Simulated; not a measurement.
# ScGeH: from a guess to a relaxed structure, part 2 of 2

The task: take a trial cell of ScGeH to zero force and stress.

DFT PBE, scalar-relativistic, plane waves, PAW.

### Step 5. Variant: hubbard.sites [{species: Sc, l: d, u_eff: 8.0}], hubbard.double_counting fll, mixing.algorithm broyden, mixing.beta 0.1, mixing.ndim 4

Input file input.yaml:

```yaml
crystal:
  lattice:
    - [3.80622332, 0.0, 0.0]
    - [-1.90311166, 3.29628609, 0.0]
    - [0.0, 0.0, 6.85115254]
  atoms:
    - { symbol: Sc, position: [0.0, 0.0, 0.5] }
    - { symbol: Sc, position: [0.0, 0.0, 0.0] }
    - { symbol: Ge, position: [0.66666667, 0.33333333, 0.25] }
    - { symbol: Ge, position: [0.33333333, 0.66666667, 0.75] }
    - { symbol: H, position: [0.33333333, 0.66666667, 0.25] }
    - { symbol: H, position: [0.66666667, 0.33333333, 0.75] }
basis:
  ecutwfc: 420
kpoints:
  mp_grid: { grid: [12, 12, 6] }
hamiltonian:
  xc: pbe
  hubbard: { sites: [{ species: Sc, l: d, u_eff: 8.0 }], double_counting: fll }
scf:
  occupations: { method: gaussian, width: 0.1 }
  mixing: { algorithm: broyden, beta: 0.1, ndim: 4 }
output:
  forces: true
  eigenvalues: true
  stress: true
relax:
  adjacent_minimum: "off"
  f_tol: 0.01
  max_steps: 80
  cell: { stress_tol: 0.05 }
```

Command:

```
dft run input.yaml --threads 1 --pin off --max-ram 2048MiB --backend cpu --events-out ev --progress --plain --runs-dir out
```

Log:

```text
Warning: RAYON_NUM_THREADS=1 ignored (pool sized by the plan → 1); use --threads N
Sc: projections on atomic orbitals take those of the free atom [Ne] 3s2 3p6 3d1 4s2, of charge +0.00 (hamiltonian.pseudopotentials.projection_atoms); the dataset's partial waves leave at most 3.7e-7 of an orbital's norm unspanned inside its sphere
Ge: projections on atomic orbitals take those of the free atom [Ar] 3d10 4s2 4p2, of charge +0.00 (hamiltonian.pseudopotentials.projection_atoms); the dataset's partial waves leave at most 1.2e-6 of an orbital's norm unspanned inside its sphere
H: projections on atomic orbitals take those of the free atom 1s1, of charge +0.00 (hamiltonian.pseudopotentials.projection_atoms); the dataset's partial waves leave at most 1.2e-11 of an orbital's norm unspanned inside its sphere
Engine: dft, aarch64-unknown-linux-gnu
Pseudopotentials: kind: paw
Pseudopotential: Sc, paw, valence charge 11, recommended cutoff 420 eV (normal), Sc.paw
Pseudopotential: Ge, paw, valence charge 14, recommended cutoff 420 eV (normal), Ge.paw
Pseudopotential: H, paw, valence charge 1, recommended cutoff 420 eV (normal), H.paw
Functional definition: PBE
  parameter kappa = 0.804
  parameter beta = 0.06672455060314922
  exchange = pbe_x(kappa = kappa, mu = beta*pi^2/3)
  correlation = pbe_c(beta = beta)
Crystal: 6 atoms, lattice volume = 85.957 Å³
Basis set: ecut = 420 eV, 1667 PW (Γ), exchange–correlation on 54×54×96 points (8 copies of the dense FFT grid, shifted against one another)
Bands: 32, of which v1, the nominal top of the filled ones, is band 26 counted from 1 (25 counted from 0)
Symmetry: 24 space group operations
Space group: P63/mmc (ITA 194), of the structure as read, at distance tolerance 4.4e-5 Å
k-points: 76 of 864
Non-local potential: Sc, projectors of the file, l = 0: 3, l = 1: 2, l = 2: 3, l = 3: 1
Non-local potential: Ge, projectors of the file, l = 0: 2, l = 1: 2, l = 2: 3, l = 3: 1
Non-local potential: H, projectors of the file, l = 0: 2, l = 1: 1
PAW form: soft (Blöchl's): semilocal exchange-correlation on the pseudo side does not see the compensation charge
PAW one-centre angular grid: Sc, 590 points (default); XC on 64 Gauss nodes
PAW one-centre angular grid: Ge, 590 points (default); XC on 64 Gauss nodes
PAW one-centre angular grid: H, 110 points (default); XC on 64 Gauss nodes
Initial density: superposition of atomic densities (chi_scale 0.1, normalization cell, long waves of neutral atoms under a Hubbard term (reshape's long-wave potential 0.00 eV rms, cloud 2.90 Å wide))
Initial wavefunctions: pseudopotential atomic-orbital guess
Functional: x = pbe(κ = 0.804, μ = 0.2195149727645171), c = pbe(β = 0.06672455060314922)
SCF iter   1: F=—  HF=-12884.304267 eV  |F-HF|=—  |Δ(HF+E_count)|=         —  Δρ=5.34e-2  dr2=3.38e0  ethr=3.10e-3  ⟨swp⟩=5.8  Hψ=9513  notcnv=0
preconditioner: auto → Kerker (q_TF=auto, 2.509 Å⁻¹)  [metal: Δε(μ)=0.026 eV  Ē_g=17.288 eV  σ=0.100 eV  W_gap=0.15  n_scr=22 (ndim 4)  ℏωp=24.0 eV  f_vac=0.000  D(μ)=1.03/eV (n_scr^D=2)]
SCF iter   2: F=—  HF=-12884.136240 eV  |F-HF|=—  |Δ(HF+E_count)|=   1.68e-1  Δρ=4.83e-2  dr2=2.83e0  ethr=3.10e-3  ⟨swp⟩=1.9  Hψ=3201  notcnv=0  defer=93  κ⁻¹=1.0e0(r=1)
SCF iter   3: F=—  HF=-12883.588759 eV  |F-HF|=—  |Δ(HF+E_count)|=   5.47e-1  Δρ=2.14e-2  dr2=1.83e-1  ethr=3.10e-3  ⟨swp⟩=4.4  Hψ=6463  notcnv=0  defer=92  κ⁻¹=1.2e-4(r=2)
SCF iter   4: F=—  HF=-12883.568709 eV  |F-HF|=—  |Δ(HF+E_count)|=   2.01e-2  Δρ=1.86e-2  dr2=1.37e-1  ethr=3.52e-4  ⟨swp⟩=2.2  Hψ=3106  notcnv=0  defer=93  κ⁻¹=1.1e-4(r=3)
SCF iter   5: F=—  HF=-12883.808835 eV  |F-HF|=—  |Δ(HF+E_count)|=   2.40e-1  Δρ=1.26e-2  dr2=2.12e-1  ethr=2.64e-4  ⟨swp⟩=3.5  Hψ=5017  notcnv=0  defer=94  κ⁻¹=2.1e-6(r=4)
SCF iter   6: F=—  HF=-12883.795339 eV  |F-HF|=—  |Δ(HF+E_count)|=   1.35e-2  Δρ=1.08e-2  dr2=1.58e-1  ethr=2.64e-4  ⟨swp⟩=2.1  Hψ=3115  notcnv=0  defer=96  κ⁻¹=5.8e-6(r=4)
SCF iter   7: F=—  HF=-12883.766704 eV  |F-HF|=—  |Δ(HF+E_count)|=   2.86e-2  Δρ=5.76e-3  dr2=4.32e-2  ethr=2.64e-4  ⟨swp⟩=3.2  Hψ=4350  notcnv=0  defer=96  κ⁻¹=5.8e-5(r=4)
SCF iter   8: F=—  HF=-12883.764024 eV  |F-HF|=—  |Δ(HF+E_count)|=   2.68e-3  Δρ=3.25e-3  dr2=1.38e-2  ethr=8.30e-5  ⟨swp⟩=1.8  Hψ=2691  notcnv=0  defer=97  κ⁻¹=7.6e-5(r=4)
SCF iter   9: F=—  HF=-12883.762311 eV  |F-HF|=—  |Δ(HF+E_count)|=   1.71e-3  Δρ=9.23e-4  dr2=6.05e-4  ethr=2.66e-5  ⟨swp⟩=2.1  Hψ=3310  notcnv=0  defer=100  κ⁻¹=1.2e-4(r=4)
SCF iter  10: F=—  HF=-12883.762392 eV  |F-HF|=—  |Δ(HF+E_count)|=   8.14e-5  Δρ=8.16e-4  dr2=3.71e-4  ethr=1.16e-6  ⟨swp⟩=2.0  Hψ=4221  notcnv=0  defer=100  κ⁻¹=2.7e-5(r=4)
SCF iter  11: F=—  HF=-12883.762576 eV  |F-HF|=—  |Δ(HF+E_count)|=   1.84e-4  Δρ=7.06e-4  dr2=2.44e-4  ethr=7.14e-7  ⟨swp⟩=2.1  Hψ=3550  notcnv=0  defer=100  κ⁻¹=2.9e-4(r=4)
SCF iter  12: F=—  HF=-12883.762369 eV  |F-HF|=—  |Δ(HF+E_count)|=   2.07e-4  Δρ=2.08e-4  dr2=2.16e-5  ethr=4.68e-7  ⟨swp⟩=2.0  Hψ=4024  notcnv=0  defer=100  κ⁻¹=2.1e-3(r=4)
SCF iter  13: F=—  HF=-12883.762323 eV  |F-HF|=—  |Δ(HF+E_count)|=   4.63e-5  Δρ=1.09e-4  dr2=8.48e-6  ethr=4.15e-8  ⟨swp⟩=2.1  Hψ=3780  notcnv=0  defer=102  κ⁻¹=7.7e-3(r=4)
SCF iter  14: F=—  HF=-12883.762315 eV  |F-HF|=—  |Δ(HF+E_count)|=   7.86e-6  Δρ=9.32e-5  dr2=7.32e-6  ethr=1.63e-8  ⟨swp⟩=2.2  Hψ=3680  notcnv=0  defer=102  κ⁻¹=2.1e-3(r=4)
SCF iter  15: F=—  HF=-12883.762311 eV  |F-HF|=—  |Δ(HF+E_count)|=   4.03e-6  Δρ=7.83e-5  dr2=4.36e-6  ethr=1.41e-8  ⟨swp⟩=2.0  Hψ=3693  notcnv=0  defer=102  κ⁻¹=2.2e-4(r=4)
SCF iter  16: F=—  HF=-12883.762309 eV  |F-HF|=—  |Δ(HF+E_count)|=   2.32e-6  Δρ=7.14e-5  dr2=1.74e-6  ethr=8.38e-9  ⟨swp⟩=3.0  Hψ=4186  notcnv=0  defer=102  κ⁻¹=1.6e-2(r=4)
SCF iter  17: F=—  HF=-12883.762307 eV  |F-HF|=—  |Δ(HF+E_count)|=   1.50e-6  Δρ=6.50e-5  dr2=1.34e-6  ethr=3.35e-9  ⟨swp⟩=2.0  Hψ=3670  notcnv=0  defer=102  κ⁻¹=2.2e-2(r=4)
SCF iter  18: F=—  HF=-12883.762303 eV  |F-HF|=—  |Δ(HF+E_count)|=   3.74e-6  Δρ=3.27e-5  dr2=5.10e-7  ethr=2.58e-9  ⟨swp⟩=2.0  Hψ=3701  notcnv=0  defer=102  κ⁻¹=7.4e-5(r=4)
SCF iter  19: F=—  HF=-12883.762304 eV  |F-HF|=—  |Δ(HF+E_count)|=   1.65e-7  Δρ=1.37e-5  dr2=8.00e-8  ethr=1.92e-10  ⟨swp⟩=9.1  Hψ=11295  notcnv=0  κ⁻¹=1.2e-3(r=4)
SCF iter  20: F=-12883.762303 eV  HF=-12883.762303 eV  |F-HF|=4.03e-8  |Δ(HF+E_count)|=   2.99e-8  Δρ=1.15e-5  dr2=6.55e-8  ethr=1.54e-10  ⟨swp⟩=3.0  Hψ=6685  notcnv=0
SCF 1 converged in 20 iterations: F = -12883.762303 eV  dr2 = 6.55e-8
relax step   1: F+E_penalty+E_count = -12883.76230346 eV  Δ(F+E_penalty+E_count) = +0.000e0 eV  max|allowed force component| = 1.634e-16 eV/Å  Δτ_max = 0.0000 Å  P = +11.545 GPa  Ω = 85.957 Å³  (20 SCF iters, dr2 threshold 1.00e-7 eV, accepted)
[... from here on, the SCF cycles and remarks between the steps are left out ...]
relax step   2: F+E_penalty+E_count = -12884.18373843 eV  Δ(F+E_penalty+E_count) = -4.214e-1 eV  max|allowed force component| = 1.851e-16 eV/Å  Δτ_max = 0.0000 Å  P = +3.465 GPa  Ω = 93.850 Å³  energy of the carried Pulay correction = -2.975e-3 eV  (13 SCF iters, dr2 threshold 6.00e-7 eV, accepted)
relax step   3: F+E_penalty+E_count = -12884.24394726 eV  Δ(F+E_penalty+E_count) = -6.021e-2 eV  max|allowed force component| = 2.961e-16 eV/Å  Δτ_max = 0.0000 Å  P = +1.085 GPa  Ω = 96.815 Å³  energy of the carried Pulay correction = -4.089e-3 eV  (11 SCF iters, dr2 threshold 6.00e-7 eV, accepted)
relax step   4: F+E_penalty+E_count = -12884.25374742 eV  Δ(F+E_penalty+E_count) = -9.800e-3 eV  max|allowed force component| = 1.110e-16 eV/Å  Δτ_max = 0.0000 Å  P = -0.221 GPa  Ω = 98.816 Å³  energy of the carried Pulay correction = -4.738e-3 eV  (11 SCF iters, dr2 threshold 6.00e-7 eV, accepted)
relax step   5: F+E_penalty+E_count = -12884.25429352 eV  Δ(F+E_penalty+E_count) = -5.461e-4 eV  max|allowed force component| = 2.591e-16 eV/Å  Δτ_max = 0.0000 Å  P = -0.000 GPa  Ω = 98.465 Å³  energy of the carried Pulay correction = -4.625e-3 eV  (6 SCF iters, dr2 threshold 2.82e-7 eV, accepted)
relax step   6: F+E_penalty+E_count = -12884.26192389 eV  Δ(F+E_penalty+E_count) = -7.630e-3 eV  max|allowed force component| = 1.850e-16 eV/Å  Δτ_max = 0.0000 Å  P = +0.086 GPa  Ω = 98.465 Å³  stress off target by 1.71e-1 GPa  SCF on the basis re-selected at this cell (its energy is not comparable with the rows above)  (21 SCF iters)
relax step   7: F+E_penalty+E_count = -12884.26193723 eV  Δ(F+E_penalty+E_count) = -1.335e-5 eV  max|allowed force component| = 7.093e-17 eV/Å  Δτ_max = 0.0000 Å  P = -0.002 GPa  Ω = 98.600 Å³  energy of the carried Pulay correction = -4.623e-5 eV  (6 SCF iters, dr2 threshold 7.32e-8 eV, accepted)
relax step   8: F+E_penalty+E_count = -12884.26198305 eV  Δ(F+E_penalty+E_count) = -4.581e-5 eV  max|allowed force component| = 1.480e-16 eV/Å  Δτ_max = 0.0000 Å  P = -0.002 GPa  Ω = 98.600 Å³  stress off target by 5.75e-3 GPa  SCF on the basis re-selected at this cell (its energy is not comparable with the rows above)  (9 SCF iters)
basis re-selected at this cell: Δ(F+E_penalty+E_count) = -4.581e-5 eV, ΔP = -0.000 GPa vs the last step (what re-selecting the basis moved, of the pressure what is left beyond the Pulay correction that the steps carried, after the strain that the cell walked since its last selection, with what the two solves' SCF thresholds leave and, on support functions, any second-order correction that the steps lacked; it is no measure of the basis error at this ecutwfc). This SCF's stress stands 5.75e-3 GPa from its target on what of the cell is left free (relax.cell.stress_tol is 5.00e-2 GPa) and its largest allowed force component is 1.48e-16 eV/Å (relax.f_tol is 1.00e-2 eV/Å): within both
SCF converged after 9 iterations
Stability not checked: this state was not tested for a lower state beside it, because the mixer in use, unlike msr1, does not test its closes by its own steps (another_mixer; see scf.mixing.algorithm and scf.lower_state_search)
Free energy (F): -12884.261983 eV
Harris-Foulkes:  -12884.261983 eV  (|F-HF|=3.64e-12)
Internal energy: -12884.257837 eV  (E = F + TS)
E sigma→0 (E₀):  -12884.259910 eV
Entropy (-TS):   -0.004146 eV (-0.691 meV/atom)
Fermi energy:    9.962023 eV
--- Per-component energies (eV) ---
  E_band       = -627.045220
  E_kinetic    = 760.252257
  E_local      = -6444.562456  (includes V_loc(G=0)·N_el)
  E_nonlocal   = 992.806671
  E_hartree    = 2657.888000
  E_xc         = -377.086573
  E_vxc        = -409.781414  (∫ρ·V_xc dr)
  E_hubbard    = 7.785692  (on-site DFT+U / exact-exchange correction)
  E_vhub       = 5.892357  (the Hubbard potential's part of the band-sum identity)
  E_paw        = -5944.169561  (= ΣΔE_a)
  E_vpaw       = -847.427655  (= ΣTr[D̂ρ^β])
  E_aug_tail   = -0.001178  (compensation charges beyond the density's cutoff)
  E_ewald      = -4537.170689
  E_smearing   = -0.004146  (= −TS)
  E_closure    = 0.000000  (closes the sum)
  Σ components = -12884.261983   (vs F -12884.261983, Δ=0.00e0)
--- Forces (eV/Å), atoms counted from 1 ---
  atom   1  Sc    -0.00000000    -0.00000000     0.00000000
  atom   2  Sc     0.00000000    -0.00000000    -0.00000000
  atom   3  Ge    -0.00000000     0.00000000     0.00000000
  atom   4  Ge    -0.00000000    -0.00000000     0.00000000
  atom   5  H     -0.00000000    -0.00000000     0.00000000
  atom   6  H      0.00000000     0.00000000     0.00000000
  max |Σ_I F_I| component: 3.70e-17 eV/Å
--- Stress (GPa, compression-positive) ---
       -0.000580       0.000000       0.000000
       -0.000000      -0.000580       0.000000
        0.000000       0.000000      -0.005754
  P = ⅓ Tr σ = -0.0023 GPa (-0.023 kbar)
--- Band table (eV; the first three rows and the last of 76) ---
  k-point 0: bands = ["-43.1711", "-43.1591", "-21.6867", "-21.6570", "-21.6570", "-21.6527", "-21.6527", "-21.6350", "-14.1960", "-14.1960", "-14.1959", "-14.1959", "-14.1494", "-14.1494", "-14.1473", "-14.1473", "-14.1233", "-14.1226", "-1.1016", "0.1028", "4.7552", "9.1619", "9.1619", "9.4224", "9.7748", "9.9973", "11.0209", "11.0209", "11.0498", "11.4630", "11.4630", "12.2264"]
[... 3 lines left out ...]
Occupation matrices written to <dir>
--- Relaxed structure (6 steps of the walk, 6 accepted, 2 SCFs on fresh bases) ---
  F+E_penalty+E_count = -12884.26198305 eV   max|allowed force component| = 1.480e-16 eV/Å   (the final SCF, on the basis selected at the relaxed cell)
  cell:  # Å, volume = 98.6002 Å³
    - [3.9074022039296428, 0.0, 0.0]
    - [-1.9537011019648214, 3.3839095714063743, 0.0]
    - [0.0, 0.0, 7.457118644976938]
  atoms:
    - { symbol: Sc, position: [-1.6585774728819387e-34, 2.6170547631013476e-35, 0.5] }
    - { symbol: Sc, position: [-1.9028398202754607e-34, -2.3736078083942455e-35, -7.808621060239385e-36] }
    - { symbol: Ge, position: [0.6666666666666667, 0.33333333333333337, 0.25] }
    - { symbol: Ge, position: [0.33333333333333337, 0.6666666666666667, 0.75] }
    - { symbol: H, position: [0.33333333333333337, 0.6666666666666667, 0.25] }
    - { symbol: H, position: [0.6666666666666667, 0.33333333333333337, 0.75] }
```

It took 2.9 min on 1 thread of Arm Neoverse V1, shared host; peak memory 0.68 GiB.

```tsv
run	ending	energy change	pressure (GPa)	gap (eV)	force (eV/Å)	cycles	time
step 4	converged	0	0.0	0.00	0.00	-	54 s
variant	converged	+1.64 eV/atom (U changed: no physical gain or loss)	0.0	0.00	0.00	-	2.9 min
```

The U term adds an energy of its own, so the shift says nothing about which run is better.

### Step 6. Outcome

What follows sums up all 2 parts. Changes of volume or cell count from the first structure of part 1.

| quantity | value |
| --- | --- |
| symmetry at the end (tolerance 0.05 Å) | space group P6_3/mmc (No. 194) |
| conventional cell | a = 3.756 Å, b = 3.756 Å, c = 7.092 Å, α = 90.00°, β = 90.00°, γ = 120.00° |
| volume | 14.44 Å³/atom |
| energy over the elements (uncorrected; H, N, O, F and Cl as molecules) | -0.13 eV/atom |
| gap on the mesh | none (metal) |

**Reading.** The space group P6_3/mmc (No. 194) is kept, and the volume per atom grows by 0.8 % from the first guess. A negative formation energy is needed for stability but isn't enough; other structures and compounds were not set against it here. No finished test with a distortion of lower symmetry is shown, so the end may be a saddle point. Other magnetic orders were not searched.
